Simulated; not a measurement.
# SrMn2As2 (P-3m1): from the first guess to the electronic structure, part 2 of 2

Aim: bring SrMn2As2 (P-3m1) to zero pressure, then compute its bands, density of states and charges.

DFT PBE, scalar-relativistic, plane waves, PAW. The steps go on from the part before. Spin polarisation is switched off on purpose; where the compound carries moments, volume, stiffness and gap are then not the real material's.

## Step 3: Full relaxation once more, on the mesh of the new cell

input.yaml reads:

```yaml
crystal:
  lattice:
    - [3.8850077466, 0.0, 0.0]
    - [-1.9425038733, 3.3645154025, 0.0]
    - [0.0, 0.0, 7.4431622653]
  atoms:
    - { symbol: Sr, position: [0.0, 0.0, 0.0] }
    - { symbol: Mn, position: [0.3333333333, 0.6666666667, 0.5863165435] }
    - { symbol: Mn, position: [0.6666666667, 0.3333333333, 0.4136834565] }
    - { symbol: As, position: [0.3333333333, 0.6666666667, 0.2819351886] }
    - { symbol: As, position: [0.6666666667, 0.3333333333, 0.7180648114] }
basis:
  ecutwfc: 420
  ecutrho_ratio: 4
kpoints:
  mp_grid: { grid: [12, 12, 6] }
hamiltonian:
  xc: pbe
scf:
  occupations: { method: gaussian, width: 0.05 }
output:
  forces: true
  stress: true
  eigenvalues: true
relax:
  f_tol: 0.01
  max_steps: 30
  cell: { stress_tol: 0.04 }
```

Launch:

```sh
> dft run input.yaml --threads 1 --pin off --max-ram 2560MiB --backend cpu --events-out ev --progress --plain --runs-dir out
```

Standard output (excerpt; [...] marks lines left out):

```text
Warning: RAYON_NUM_THREADS=1 ignored (pool sized by the plan → 1); use --threads N
[...]
Pseudopotentials: kind: paw
Pseudopotential: Sr, paw, valence charge 10, recommended cutoff 420 eV (normal), Sr.paw
Pseudopotential: Mn, paw, valence charge 15, recommended cutoff 420 eV (normal), Mn.paw
Pseudopotential: As, paw, valence charge 15, recommended cutoff 420 eV (normal), As.paw
Functional definition: PBE
[...]
Crystal: 5 atoms, lattice volume = 97.291 Å³
Basis set: ecut = 420 eV, 1897 PW (Γ), exchange–correlation on 54×54×100 points (8 copies of the dense FFT grid, shifted against one another)
Bands: 42, of which v1, the nominal top of the filled ones, is band 35 counted from 1 (34 counted from 0)
Symmetry: 12 space group operations
Space group: P-3m1 (ITA 164), of the structure as read, at distance tolerance 4.6e-5 Å
k-points: 100 of 864
[...]
--- Stress (GPa, compression-positive) ---
       -0.015653      -0.000000       0.000000
       -0.000000      -0.015653      -0.000000
        0.000000      -0.000000       0.020892
  P = ⅓ Tr σ = -0.0035 GPa (-0.035 kbar)
--- Band table (eV; the first three rows and the last of 100) ---
[...]
--- Relaxed structure (1 steps of the walk, 1 accepted, 1 SCFs on fresh bases) ---
  F+E_penalty+E_count = -21055.59440222 eV   max|allowed force component| = 5.473e-3 eV/Å   (the final SCF, on the basis selected at the relaxed cell)
  cell:  # Å, volume = 97.2908 Å³
    - [3.885007746626017, 0.0, 0.0]
    - [-1.9425038733130084, 3.3645154024774686, 0.0]
    - [0.0, 0.0, 7.4431622653]
  atoms:
    - { symbol: Sr, position: [0.0, 0.0, 0.0] }
    - { symbol: Mn, position: [0.3333333333333333, 0.6666666666666666, 0.5863165435000001] }
    - { symbol: Mn, position: [0.6666666666666666, 0.3333333333333333, 0.41368345650000005] }
    - { symbol: As, position: [0.3333333333333333, 0.6666666666666666, 0.28193518860000005] }
    - { symbol: As, position: [0.6666666666666666, 0.3333333333333333, 0.7180648114000001] }
```

Wall time 2.1 min (1 thread of AMD EPYC (Zen 3), shared host); peak memory 0.61 GiB.

Relaxation path:

| step | energy from step 1 (meV/atom) | largest force component (eV/Å) | pressure (GPa) | volume (Å³/atom) |
| --- | --- | --- | --- | --- |
| 1 | 0.0 | 0.005 | 0.00 | 19.458 |
| 2 | 0.0 | 0.005 | 0.00 | 19.458 |

Step 1 is the start. Step 2 repeats the geometry before it on a plane-wave basis chosen anew for the final cell, which leaves the energy as it was.

Read off: volume 19.458 Å³/atom, pressure 0.00 GPa, no gap.

## Step 4: The cell, before and after

How the cell compares, before and after:

| cell as typed | before | after | change |
| --- | --- | --- | --- |
| a (Å) | 4.296 | 3.885 | -9.6 % |
| b (Å) | 4.296 | 3.885 | -9.6 % |
| c (Å) | 7.300 | 7.443 | +2.0 % |
| volume (Å³/atom) | 23.336 | 19.458 | -16.6 % |
| shortest distance (Å) | 2.602 | 2.266 | -12.9 % |
| space group | P-3m1 | P-3m1 | same |

## Step 5: The electronic structure

Changes to input.yaml since step 3:

```diff
@@ -16,2 +16,8 @@
   mp_grid: { grid: [12, 12, 6] }
+  band_path:
+    path:
+      - [[0.0, 0.0, 0.0], [0.5, 0.0, 0.0], [0.33333333, 0.33333333, 0.0], [0.0, 0.0, 0.0], [0.0, 0.0, 0.5], [0.5, 0.0, 0.5], [0.33333333, 0.33333333, 0.5], [0.0, 0.0, 0.5]]
+      - [[0.5, 0.0, 0.5], [0.5, 0.0, 0.0]]
+      - [[0.33333333, 0.33333333, 0.5], [0.33333333, 0.33333333, 0.0]]
+    npoints: 14
 hamiltonian:
@@ -20,2 +26,3 @@
   occupations: { method: gaussian, width: 0.05 }
+  n_extra_bands: 21
 output:
@@ -24,5 +31,4 @@
   eigenvalues: true
-relax:
-  f_tol: 0.01
-  max_steps: 30
-  cell: { stress_tol: 0.04 }
+  populations: true
+  dos: { projected: true, de: 0.02, nscf_kmesh: { grid: [18, 18, 9] } }
+  bader: true
```

Launch:

```sh
> dft run input.yaml --threads 1 --pin off --max-ram 2560MiB --backend cpu --events-out ev --progress --plain --runs-dir out
```

Standard output:

```text
Warning: RAYON_NUM_THREADS=1 ignored (pool sized by the plan → 1); use --threads N
scf.n_extra_bands = 21 over 35 filled bands (N_el = 70.0): the run solves 56 bands
Engine: dft, x86_64-unknown-linux-gnu
Pseudopotentials: kind: paw
Pseudopotential: Sr, paw, valence charge 10, recommended cutoff 420 eV (normal), Sr.paw
Pseudopotential: Mn, paw, valence charge 15, recommended cutoff 420 eV (normal), Mn.paw
Pseudopotential: As, paw, valence charge 15, recommended cutoff 420 eV (normal), As.paw
Functional definition: PBE
  parameter kappa = 0.804
  parameter beta = 0.06672455060314922
  exchange = pbe_x(kappa = kappa, mu = beta*pi^2/3)
  correlation = pbe_c(beta = beta)
Crystal: 5 atoms, lattice volume = 97.291 Å³
Basis set: ecut = 420 eV, 1897 PW (Γ), exchange–correlation on 54×54×100 points (8 copies of the dense FFT grid, shifted against one another)
Bands: 56, of which v1, the nominal top of the filled ones, is band 35 counted from 1 (34 counted from 0)
Symmetry: 12 space group operations
Space group: P-3m1 (ITA 164), of the structure as read, at distance tolerance 4.6e-5 Å
k-points: 100 of 864
Non-local potential: Sr, projectors of the file, l = 0: 3, l = 1: 2, l = 2: 2
Non-local potential: Mn, projectors of the file, l = 0: 3, l = 1: 2, l = 2: 3, l = 3: 1
Non-local potential: As, projectors of the file, l = 0: 2, l = 1: 2, l = 2: 3, l = 3: 1
PAW form: soft (Blöchl's): semilocal exchange-correlation on the pseudo side does not see the compensation charge
PAW one-centre angular grid: Sr, 110 points (default); XC on 64 Gauss nodes
PAW one-centre angular grid: Mn, 590 points (default); XC on 64 Gauss nodes
PAW one-centre angular grid: As, 590 points (default); XC on 64 Gauss nodes
Initial density: superposition of atomic densities (neutral atoms: chi_scale 0, normalization atom), corrected by the library's trained network
Initial wavefunctions: pseudopotential atomic-orbital guess
Functional: x = pbe(κ = 0.804, μ = 0.2195149727645171), c = pbe(β = 0.06672455060314922)
SCF iter   1: F=—  HF=-21055.625862 eV  |F-HF|=—  |Δ(HF+E_count)|=         —  Δρ=1.28e-2  dr2=6.40e-1  ethr=1.77e-3  ⟨swp⟩=6.9  Hψ=24969  notcnv=0  defer=730
preconditioner: auto → Kerker (q_TF=auto, 2.583 Å⁻¹)  [metal: Δε(μ)=0.007 eV  Ē_g=12.439 eV  σ=0.050 eV  W_gap=0.07  n_scr=36 (ndim 8)  ℏωp=21.3 eV  f_vac=0.000  D(μ)=5.50/eV (n_scr^D=48)]
SCF iter   2: F=—  HF=-21055.608793 eV  |F-HF|=—  |Δ(HF+E_count)|=   1.71e-2  Δρ=4.77e-3  dr2=1.41e-1  ethr=9.14e-4  ⟨swp⟩=1.8  Hψ=6648  notcnv=0  defer=933
SCF iter   3: F=—  HF=-21055.597274 eV  |F-HF|=—  |Δ(HF+E_count)|=   1.15e-2  Δρ=2.08e-3  dr2=2.77e-2  ethr=2.01e-4  ⟨swp⟩=2.0  Hψ=4689  notcnv=0  defer=1294
SCF iter   4: F=—  HF=-21055.594571 eV  |F-HF|=—  |Δ(HF+E_count)|=   2.70e-3  Δρ=5.35e-4  dr2=9.78e-4  ethr=3.96e-5  ⟨swp⟩=1.8  Hψ=4549  notcnv=0  defer=1294
SCF iter   5: F=—  HF=-21055.594423 eV  |F-HF|=—  |Δ(HF+E_count)|=   1.48e-4  Δρ=3.70e-4  dr2=2.06e-4  ethr=1.40e-6  ⟨swp⟩=2.5  Hψ=6676  notcnv=0  defer=1294
SCF iter   6: F=—  HF=-21055.594402 eV  |F-HF|=—  |Δ(HF+E_count)|=   2.11e-5  Δρ=1.23e-4  dr2=2.37e-5  ethr=2.94e-7  ⟨swp⟩=2.0  Hψ=6615  notcnv=0  defer=1294
SCF iter   7: F=—  HF=-21055.594402 eV  |F-HF|=—  |Δ(HF+E_count)|=   3.93e-8  Δρ=6.06e-5  dr2=2.81e-6  ethr=3.39e-8  ⟨swp⟩=2.0  Hψ=6875  notcnv=0  defer=1335
SCF iter   8: F=—  HF=-21055.594402 eV  |F-HF|=—  |Δ(HF+E_count)|=   5.08e-8  Δρ=1.90e-5  dr2=4.17e-7  ethr=4.02e-9  ⟨swp⟩=2.0  Hψ=6707  notcnv=0  defer=1335
SCF iter   9: F=—  HF=-21055.594402 eV  |F-HF|=—  |Δ(HF+E_count)|=   2.13e-7  Δρ=7.43e-6  dr2=1.54e-7  ethr=1.43e-10  ⟨swp⟩=12.3  Hψ=32489  notcnv=0
SCF iter  10: F=-21055.594402 eV  HF=-21055.594402 eV  |F-HF|=2.03e-9  |Δ(HF+E_count)|=  4.51e-10  Δρ=1.70e-6  dr2=5.43e-9  ethr=1.43e-10  ⟨swp⟩=4.0  Hψ=13938  notcnv=0
SCF 1 converged in 10 iterations: F = -21055.594402 eV  dr2 = 5.43e-9
NSCF: frozen V_eff on 129 k-points
NSCF: frozen V_eff on 293 k-points
SCF converged after 10 iterations
Free energy (F): -21055.594402 eV
Harris-Foulkes:  -21055.594402 eV  (|F-HF|=2.03e-9)
Internal energy: -21055.588674 eV  (E = F + TS)
E sigma→0 (E₀):  -21055.591538 eV
Entropy (-TS):   -0.005728 eV (-1.146 meV/atom)
Fermi energy:    12.094298 eV
--- Per-component energies (eV) ---
  E_band       = -1020.789838
  E_kinetic    = 1072.477916
  E_local      = -10283.179728  (includes V_loc(G=0)·N_el)
  E_nonlocal   = -657.028723
  E_hartree    = 4819.907744
  E_xc         = -562.503815
  E_vxc        = -616.381004  (∫ρ·V_xc dr)
  E_paw        = -8965.965390  (= ΣΔE_a)
  E_vpaw       = -176.496937  (= ΣTr[D̂ρ^β])
  E_aug_tail   = -0.000002  (compensation charges beyond the density's cutoff)
  E_ewald      = -6479.296676
  E_smearing   = -0.005728  (= −TS)
  E_closure    = 0.000000  (closes the sum)
  Σ components = -21055.594402   (vs F -21055.594402, Δ=0.00e0)
--- Forces (eV/Å), atoms counted from 1 ---
  atom   1  Sr    -0.00000000     0.00000000     0.00000000
  atom   2  Mn     0.00000000     0.00000000    -0.00214405
  atom   3  Mn    -0.00000000    -0.00000000     0.00214405
  atom   4  As    -0.00000000     0.00000000    -0.00549256
  atom   5  As     0.00000000    -0.00000000     0.00549256
  max |Σ_I F_I| component: 9.25e-18 eV/Å
--- Stress (GPa, compression-positive) ---
       -0.015642      -0.000000       0.000000
       -0.000000      -0.015642      -0.000000
        0.000000      -0.000000       0.020960
  P = ⅓ Tr σ = -0.0034 GPa (-0.034 kbar)
--- Band table (eV; the first three rows and the last of 100) ---
  k-point 0: bands = ["-66.9410", "-66.8930", "-35.8103", "-35.8103", "-35.6810", "-35.6810", "-35.6452", "-35.5793", "-23.3018", "-23.2357", "-23.2330", "-23.2330", "-23.2319", "-23.2319", "-23.2280", "-23.2180", "-23.2180", "-23.2176", "-23.2176", "-5.5041", "-5.2211", "-5.2211", "-0.1112", "1.0761", "6.9772", "8.5696", "8.9476", "8.9476", "9.3798", "9.3798", "11.0948", "11.0948", "11.8104", "12.2468", "12.2468", "13.1784", "13.6263", "13.6263", "14.1759", "14.8179", "14.8179", "15.5897", "15.9744", "15.9744", "16.8041", "16.8041", "17.1943", "19.8757", "19.8757", "20.5410", "20.6780", "21.6116", "21.8138", "21.8138", "24.1967", "24.8096"]
  k-point 1: bands = ["-66.9410", "-66.8930", "-35.8103", "-35.8103", "-35.6810", "-35.6810", "-35.6452", "-35.5793", "-23.3018", "-23.2351", "-23.2330", "-23.2330", "-23.2320", "-23.2320", "-23.2285", "-23.2180", "-23.2180", "-23.2176", "-23.2176", "-5.5058", "-5.2211", "-5.2211", "-0.0506", "0.9934", "7.0846", "8.5035", "8.9266", "8.9266", "9.4022", "9.4022", "11.1234", "11.1234", "11.8202", "12.2323", "12.2323", "12.7452", "13.6155", "13.6155", "14.6819", "14.6819", "14.7675", "15.6880", "15.9786", "15.9786", "17.0314", "17.0702", "17.0702", "19.8428", "19.8428", "20.0883", "20.9129", "21.5042", "21.5335", "21.5335", "23.7693", "24.4995"]
  k-point 2: bands = ["-66.9410", "-66.8930", "-35.8103", "-35.8103", "-35.6810", "-35.6810", "-35.6452", "-35.5793", "-23.3018", "-23.2337", "-23.2330", "-23.2330", "-23.2320", "-23.2320", "-23.2299", "-23.2180", "-23.2180", "-23.2176", "-23.2176", "-5.5091", "-5.2211", "-5.2211", "0.1092", "0.7907", "7.3452", "8.3226", "8.8898", "8.8898", "9.4415", "9.4415", "11.1843", "11.1843", "11.8541", "12.2024", "12.2024", "12.2541", "13.5864", "13.5864", "14.4675", "14.4675", "15.5807", "15.9864", "15.9864", "16.0613", "16.6504", "17.6539", "17.6539", "19.2949", "19.5600", "19.5600", "21.0128", "21.2785", "21.2785", "21.3454", "23.6082", "23.6082"]
  k-point 99: bands = ["-66.9168", "-66.9168", "-35.8332", "-35.7790", "-35.7790", "-35.6628", "-35.5810", "-35.5810", "-23.2993", "-23.2344", "-23.2344", "-23.2324", "-23.2317", "-23.2317", "-23.2188", "-23.2175", "-23.2173", "-23.2173", "-23.1870", "-5.5535", "-5.5535", "-5.3253", "1.3309", "1.3309", "7.7909", "7.7909", "8.0475", "8.5183", "9.1630", "9.1630", "10.5143", "10.5906", "11.0095", "11.0095", "12.0332", "12.2287", "12.2287", "12.7731", "12.7731", "13.7298", "15.2260", "15.2260", "17.3118", "18.0297", "18.6023", "18.6023", "19.3886", "19.8389", "19.8389", "21.3012", "21.3012", "21.8242", "23.2076", "23.7154", "23.7154", "25.0048"]
--- Löwdin populations: 5 sites ---
  site symbol       q [e]
     0     Sr      8.4166
     1     Mn     14.6123
     2     Mn     14.6123
     3     As     15.7662
     4     As     15.7662
  spilling = 0.011806 (of n_electrons = 70.000000)
--- Bader charges: 5 sites ---
  site symbol  charge [e]  shift [e]
     0     Sr      1.2762     0.0000
     1     Mn      0.3980     0.0009
     2     Mn      0.3980     0.0009
     3     As     -1.0361     0.0009
     4     As     -1.0361     0.0009
  estimated error of the sums over rays = 6.2e-4 e
```

It took 6.7 min on 1 thread of AMD EPYC (Zen 3), shared host; peak memory 1.1 GiB.

Read off: volume 19.458 Å³/atom, pressure 0.00 GPa, no gap.

Band energies at the corners of the path (eV from the Fermi level), the three nearest on each side:

| point | filled | empty |
| --- | --- | --- |
| Γ | -1.00 -1.00 -0.28 | 0.15 0.15 1.08 |
| M | -0.64 -0.27 -0.14 | 0.24 0.49 0.76 |
| K | -1.54 -1.02 -1.02 | 0.02 0.14 0.14 |
| A | -0.88 -0.18 -0.06 | 0.09 0.09 1.47 |
| L | -1.13 -0.92 -0.23 | 0.27 0.30 0.46 |
| H | -1.08 -1.08 -0.06 | 0.13 0.13 0.68 |

Bands that cross the Fermi level on the path (counted from 0), with the number of crossings: 33: 5, 34: 7, 35: 5.

States per cell in windows of 1 eV (zero at the Fermi level), total and by projection:

| from | to | total | Mn 3d | As 4p |
| --- | --- | --- | --- | --- |
| -7 | -6 | 0.00 | 0.00 | 0.00 |
| -6 | -5 | 0.05 | 0.01 | 0.03 |
| -5 | -4 | 3.63 | 0.62 | 2.26 |
| -4 | -3 | 4.26 | 1.52 | 2.45 |
| -3 | -2 | 4.07 | 1.42 | 2.44 |
| -2 | -1 | 4.99 | 4.16 | 0.44 |
| -1 | 0 | 4.81 | 4.14 | 0.31 |
| 0 | 1 | 6.13 | 4.65 | 0.69 |
| 1 | 2 | 2.71 | 1.46 | 0.71 |
| 2 | 3 | 2.75 | 0.93 | 0.71 |
| 3 | 4 | 2.41 | 0.24 | 0.26 |
| 4 | 5 | 3.00 | 0.12 | 0.13 |
| 5 | 6 | 3.80 | 0.13 | 0.23 |

The projection uses the shells of the potentials' files: it has no valence p orbitals on Sr, Mn, nor d on Sr, so such weight is missing from the shares.

## Step 6: Results

This closing draws on all 2 parts. Changes of volume or cell count from the first structure of part 1.

```
                 quantity                                                                       value
              space group                                                             P-3m1 (No. 164)
        conventional cell  a = 3.885 Å, b = 3.885 Å, c = 7.443 Å, α = 90.00°, β = 90.00°, γ = 120.00°
                   volume                                                              19.458 Å³/atom
                 pressure                                                                    0.00 GPa
                      gap                                                                none (metal)
states at the Fermi level     about 5.9 (mean within 0.5 eV; 3.5 at the level itself) per eV per cell
            Bader charges                                              Sr +1.28; Mn +0.40; As -1.04 e
```

What this shows: Over the 2 runs shown the cell moved from 23.34 to 19.46 Å³/atom, a change of -16.6 %, where the pressure is zero within 0.01 GPa. Bands cross the Fermi level, so it is a metal at this level; the largest share of the states at the Fermi level is Mn 3d (92 % of the projected weight). Sr gives up the most charge, +1.28 e by Bader's partition. Against the measured lattice constant a of SrMn2As2, 4.2962 Å (300 K; powder; “Antiferromagnetism in trigonal SrMn2As2 and CaMn2As2 single crystals”, 2016, arxiv:1605.02052), the calculated 3.885 Å is off by -9.6 %. 2 values of this kind are on record (4.29 to 4.2962 Å); this one was drawn at random, those with a stated uncertainty first. The calculation is for 0 K without zero-point motion. Measured lattice constant c of SrMn2As2: 7.2997 Å (300 K; powder; “Antiferromagnetism in trigonal SrMn2As2 and CaMn2As2 single crystals”, 2016, arxiv:1605.02052). This calculation gives 7.443 Å (+2.0 %). 2 values of this kind are on record (7.24 to 7.2997 Å); this one was drawn at random, those with a stated uncertainty first. Spin polarisation wasn't allowed in this run.
